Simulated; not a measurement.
# Cu: response to strain

Aim: deform Cu (equal xx and yy strain of +3 %) and compute stress, forces and field gradients with LAPW, PAW and all-electron datasets made for the crystal.

Program: an electronic-structure code. Level of theory: DFT PBEsol, scalar-relativistic. These are calculated values, not measurements.

## 1. Starting point

It takes space group Fm-3m (No. 225, cubic). Conventional cell: a = 3.615 Å, b = 3.615 Å, c = 3.615 Å, α = 90.00°, β = 90.00°, γ = 90.00°. Cu (site symmetry m-3m) has 12 Cu at 2.56 Å as nearest neighbours.

Structure file:

```cif
data_structure
_symmetry_space_group_name_H-M 'P 1'
_symmetry_Int_Tables_number 1
_cell_length_a 2.5562
_cell_length_b 2.5562
_cell_length_c 2.5562
_cell_angle_alpha 60.000
_cell_angle_beta 60.000
_cell_angle_gamma 60.000
_cell_volume 11.81
loop_
_atom_site_label
_atom_site_type_symbol
_atom_site_fract_x
_atom_site_fract_y
_atom_site_fract_z
_atom_site_occupancy
Cu1 Cu 0.00000 0.00000 0.00000 1
```

## 2. The deformed structure

Space group Fm-3m before, I4/mmm after.

## 3. All-electron LAPW

Contents of input.yaml:

```yaml
crystal:
  lattice:
    - [0.0, 1.861725, 1.8075]
    - [1.861725, 0.0, 1.8075]
    - [1.861725, 1.861725, 0.0]
  atoms:
    - { symbol: Cu, position: [0.0, 0.0, 0.0] }
kpoints:
  mp_grid: { grid: [19, 19, 19] }
  band_path:
    path:
      - [0.0, 0.0, 0.0]
      - [0.0, 0.5, 0.5]
      - [0.25, 0.75, 0.5]
      - [0.0, 0.5, 0.0]
      - [0.0, 0.0, 0.0]
      - [0.5, 0.5, 0.0]
      - [0.3826125, 0.6173875, 0.0]
      - [-0.3826125, 0.3826125, 0.0]
      - [0.0, 0.0, 0.0]
    npoints: 5
scf:
  occupations: { method: fermi_dirac, width: 0.08 }
hamiltonian:
  xc: pbesol
  pseudopotentials: { kind: all_electron, lapw: { basis_error: 0.00025 } }
output:
  forces: true
  stress: true
  eigenvalues: true
```

Started as:

```console
dft run input.yaml --threads 1 --pin off --max-ram 3072MiB --backend cpu --events-out ev --progress --plain --runs-dir out
```

Output, cut to the lines that bear on the results:

```text
LAPW: plane waves up to 9.293 Å⁻¹, error target 2.5e-4 eV per atom; small_component_spin mean_spin; Cu in spheres of 1.297 Å, 19 of its electrons in bands, Dirac shells []
[...]
Pseudopotentials: kind: all_electron
Pseudopotential: Cu, LAPW, valence charge 19, Koelling and Harmon's equation, gaussian nucleus
Functional definition: PBEsol
[...]
Crystal: 1 atoms, lattice volume = 12.530 Å³
Basis set: ecut = 329.01713377496884 eV, 169 PW (Γ), exchange–correlation at level 2
Bands: 14, of which v1, the nominal top of the filled ones, is band 10 counted from 1 (9 counted from 0)
Symmetry: 16 space group operations
Space group: I4/mmm (ITA 139), of the structure as read, at distance tolerance 2.3e-5 Å
k-points: 550 of 6859
[...]
SCF iter   1: F=—  HF=-44998.799213 eV  |F-HF|=—  |Δ(HF+E_count)|=         —  Δρ=4.53e-2  dr2=1.26e-1  ethr=6.60e-4  ⟨swp⟩=2.6  Hψ=54964  notcnv=0
[...]
SCF iter   7: F=-44997.844023 eV  HF=-44997.844023 eV  |F-HF|=6.94e-8  |Δ(HF+E_count)|=   1.89e-7  Δρ=5.67e-6  dr2=2.34e-9  ethr=5.49e-10  ⟨swp⟩=2.7  Hψ=21504  notcnv=0
[...]
NSCF: frozen V_eff on 41 k-points
SCF converged after 7 iterations
Free energy (F): -44997.844023 eV
[...]
E sigma→0 (E₀):  -44997.840285 eV
Entropy (-TS):   -0.007476 eV (-7.476 meV/atom)
Fermi energy:    15.220849 eV
[...]
--- Forces (eV/Å), atoms counted from 1 ---
  atom   1  Cu    -0.00000000     0.00000000     0.00000000
[...]
--- Stress (GPa, compression-positive) ---
      -13.615770       0.000000       0.000000
        0.000000     -13.615770       0.000000
        0.000000       0.000000     -12.645978
  P = ⅓ Tr σ = -13.2925 GPa (-132.925 kbar)
--- Band table (eV; the first three rows and the last of 550) ---
  k-point 0: bands = ["-96.9159", "-54.3950", "-54.3950", "-54.3950", "6.2052", "12.3255", "12.3255", "12.4570", "13.0689", "13.1989", "37.3175", "39.4282", "39.4282", "39.4911"]
[...]
```

Run time: 54 s. Hardware: 1 thread of Arm Neoverse V1, shared host; peak memory 0.7 GiB.

This run gives: pressure -13.29 GPa; no gap.

## 4. PAW with frozen cores

Contents of input.yaml:

```yaml
crystal:
  lattice:
    - [0.0, 1.861725, 1.8075]
    - [1.861725, 0.0, 1.8075]
    - [1.861725, 1.861725, 0.0]
  atoms:
    - { symbol: Cu, position: [0.0, 0.0, 0.0] }
kpoints:
  mp_grid: { grid: [19, 19, 19] }
scf:
  occupations: { method: fermi_dirac, width: 0.08 }
hamiltonian:
  xc: pbesol
  pseudopotentials: { kind: paw }
output:
  forces: true
  stress: true
  eigenvalues: true
  efg: { contact_densities: true }
  write_density: true
  write_potential: true
  elf: true
  volumetric_format: npy
```

Started as:

```console
dft run input.yaml --threads 1 --pin off --max-ram 3072MiB --backend cpu --events-out ev --progress --plain --runs-dir out
```

Output, cut to the lines that bear on the results:

```text
[...]
Pseudopotentials: kind: paw
Pseudopotential: Cu, paw, valence charge 19, recommended cutoff 420 eV (normal)
[... 1 set-up line as earlier in the session ...]
[...]
Crystal: 1 atoms, lattice volume = 12.530 Å³
Basis set: ecut = 420 eV, 259 PW (Γ), exchange–correlation on 36×36×36 points (8 copies of the dense FFT grid, shifted against one another)
Bands: 14, of which v1, the nominal top of the filled ones, is band 10 counted from 1 (9 counted from 0)
[... 2 set-up lines as earlier in the session ...]
k-points: 550 of 6859
[...]
SCF iter   1: F=—  HF=-6588.725293 eV  |F-HF|=—  |Δ(HF+E_count)|=         —  Δρ=2.16e-2  dr2=3.12e-2  ethr=1.77e-3  ⟨swp⟩=5.4  Hψ=38362  notcnv=0
[...]
SCF iter   6: F=-6588.718370 eV  HF=-6588.718370 eV  |F-HF|=2.73e-12  |Δ(HF+E_count)|=   2.61e-9  Δρ=2.98e-7  dr2=5.08e-12  ethr=2.09e-11  ⟨swp⟩=5.0  Hψ=39786  notcnv=0
[...]
SCF converged after 6 iterations
Free energy (F): -6588.718370 eV
[...]
E sigma→0 (E₀):  -6588.714635 eV
Entropy (-TS):   -0.007470 eV (-7.470 meV/atom)
Fermi energy:    15.369697 eV
[...]
--- Forces (eV/Å), atoms counted from 1 ---
  atom   1  Cu     0.00000000     0.00000000     0.00000000
[...]
--- Stress (GPa, compression-positive) ---
      -13.626912       0.000000       0.000000
        0.000000     -13.626912       0.000000
        0.000000      -0.000000     -12.652952
  P = ⅓ Tr σ = -13.3023 GPa (-133.023 kbar)
--- PAW observables at the nuclei: V_zz in 10²¹ V/m², potentials from the cell's mean, atoms counted from 1 ---
  atom   1  Cu V_zz =    +0.029555   η = 0.0000   by run symmetry: allowed
            electrostatic potential = -3760.260096 V   contact ρ = 147254.312871 e/Å³
--- Band table (eV; the first three rows and the last of 550) ---
  k-point 0: bands = ["-96.7703", "-54.2463", "-54.2461", "-54.2461", "6.3491", "12.4730", "12.4730", "12.6046", "13.2169", "13.3469", "37.4720", "39.4965", "39.4965", "39.5473"]
[...]
```

Run time: 9.6 s. Hardware: 1 thread of Arm Neoverse V1, shared host; peak memory 0.4 GiB.

In short: pressure -13.30 GPa; no gap; Vzz Cu 0.03 (η = 0.00) (10²¹ V/m²).

The fields are shown in the conventional cell of this run's space group, carried over from its grid by interpolation.

Density in a lattice plane of the grid's cell (edges 2.63 and 3.62 Å, at 0.000 of the third edge), which holds Cu.

Ten even steps from '0' (0.13 e/Å³) to '9' (70.00 e/Å³):
```
653100000000000135
321000000000000012
100000000000000000
000000000000000000
000000000000000000
000000000000000000
000000000000000000
000000000000000000
000000000000000000
000000000000000000
000000000000000000
000000000000000000
000000000000000000
000000000000000000
000000000000000000
000000000000000000
100000000000000000
321000000000000012
653100000000000135
974200000000000247
```
Columns run along the first of these edges and rows up along the second, over one cell in 18 and 20 even steps from the bottom left corner. Atoms in the plane (fractional): Cu at (0.00, 0.00).

ELF in the same plane.

Ten even steps from '0' (0.17) to '9' (0.93):
```
985310000000001358
543100000100000134
211000000100000011
000000001110000000
000000011111000000
000000111111100000
000001111111110000
000011111111111000
000001000000010000
000000000000000000
000001000000010000
000011111111111000
000001111111110000
000000111111100000
000000011111000000
000000001110000000
211000000100000011
543100000100000134
985310000000001358
996410000000001469
```
Columns run along the first of these edges and rows up along the second, over one cell in 18 and 20 even steps from the bottom left corner. Atoms in the plane (fractional): Cu at (0.00, 0.00).

Both are smooth fields of the valence electrons: close to the nuclei they are not physical.

## 5. Datasets made for this crystal

Edit input.yaml of step 4 so:

```diff
@@ -13,3 +13,3 @@
   xc: pbesol
-  pseudopotentials: { kind: paw }
+  pseudopotentials: { kind: all_electron, datasets: crystal }
 output:
@@ -19,5 +19 @@
   efg: { contact_densities: true }
-  write_density: true
-  write_potential: true
-  elf: true
-  volumetric_format: npy
```

Started as:

```console
dft run input.yaml --threads 1 --pin off --max-ram 3072MiB --backend cpu --events-out ev --progress --plain --runs-dir out
```

Output, cut to the lines that bear on the results:

```text
[...]
[... 1 set-up line as earlier in the session ...]
Pseudopotential: Cu, paw, valence charge 19, recommended cutoff 280 eV (normal), Koelling and Harmon's equation, gaussian nucleus
[... 1 set-up line as earlier in the session ...]
[...]
Crystal: 1 atoms, lattice volume = 12.530 Å³
Basis set: ecut = 280 eV, 137 PW (Γ), exchange–correlation on 30×30×30 points (8 copies of the dense FFT grid, shifted against one another)
Bands: 10, of which v1, the nominal top of the filled ones, is band 6 counted from 1 (5 counted from 0)
[... 2 set-up lines as earlier in the session ...]
k-points: 550 of 6859
[...]
SCF iter   1: F=—  HF=-44998.750460 eV  |F-HF|=—  |Δ(HF+E_count)|=         —  Δρ=1.87e-1  dr2=3.57e0  ethr=3.22e-2  ⟨swp⟩=2.0  Hψ=31539  notcnv=0
[...]
Fermi energy:    15.221015 eV
[...]
  The terms above E_closure are by the made datasets' own strengths, without shells solved beside the bands.
--- Forces (eV/Å), atoms counted from 1 ---
  atom   1  Cu     0.00000000     0.00000000     0.00000000
[...]
--- Stress (GPa, compression-positive) ---
      -13.616996       0.000000       0.000000
        0.000000     -13.616996       0.000000
        0.000000       0.000000     -12.645960
  P = ⅓ Tr σ = -13.2933 GPa (-132.933 kbar)
  It holds what live shells' own plane waves past their cutoff add
--- PAW observables at the nuclei: V_zz in 10²¹ V/m², potentials from the cell's mean, atoms counted from 1 ---
  atom   1  Cu V_zz =    +0.029386   η = 0.0000   by run symmetry: allowed
            electrostatic potential = -3758.778668 V   contact ρ = 147324.701187 e/Å³
--- Band table (eV; the first three rows and the last of 550) ---
  k-point 0: bands = ["6.2052", "12.3258", "12.3258", "12.4573", "13.0691", "13.1991", "37.3175", "39.4282"]
[...]
```

Run time: 24 s. Hardware: 1 thread of Arm Neoverse V1, shared host; peak memory 0.56 GiB.

In short: pressure -13.29 GPa; no gap; Vzz Cu 0.03 (η = 0.00) (10²¹ V/m²).

## 6. Stress and forces compared

Stress (GPa, compression positive):

| method | xx | yy | zz | yz | xz | xy |
| --- | --- | --- | --- | --- | --- | --- |
| LAPW | -13.62 | -13.62 | -12.65 | 0.00 | 0.00 | 0.00 |
| PAW | -13.63 | -13.63 | -12.65 | 0.00 | 0.00 | 0.00 |
| crystal datasets | -13.62 | -13.62 | -12.65 | 0.00 | 0.00 | 0.00 |

| method | pressure (GPa) | Vzz Cu (10²¹ V/m²) | SCF cycles, all passes |
| --- | --- | --- | --- |
| LAPW | -13.29 | – | 7 |
| PAW | -13.30 | 0.03 | 6 |
| crystal datasets | -13.29 | 0.03 | 10 |

## 7. Outcome

```
                                 quantity                                                 value
                                 pressure  LAPW -13.29, PAW -13.30, crystal datasets -13.29 GPa
largest shear or deviatoric stress (LAPW)                                              0.65 GPa
```

In words: The largest part of the stress beyond the pressure is 0.65 GPa in size, in the zz component. No run of the undeformed cell stands beside it, so the pressure holds what the given cell had before the change. PAW: stress within 0.01 GPa of LAPW. Crystal datasets: stress within 0.01 GPa of LAPW.
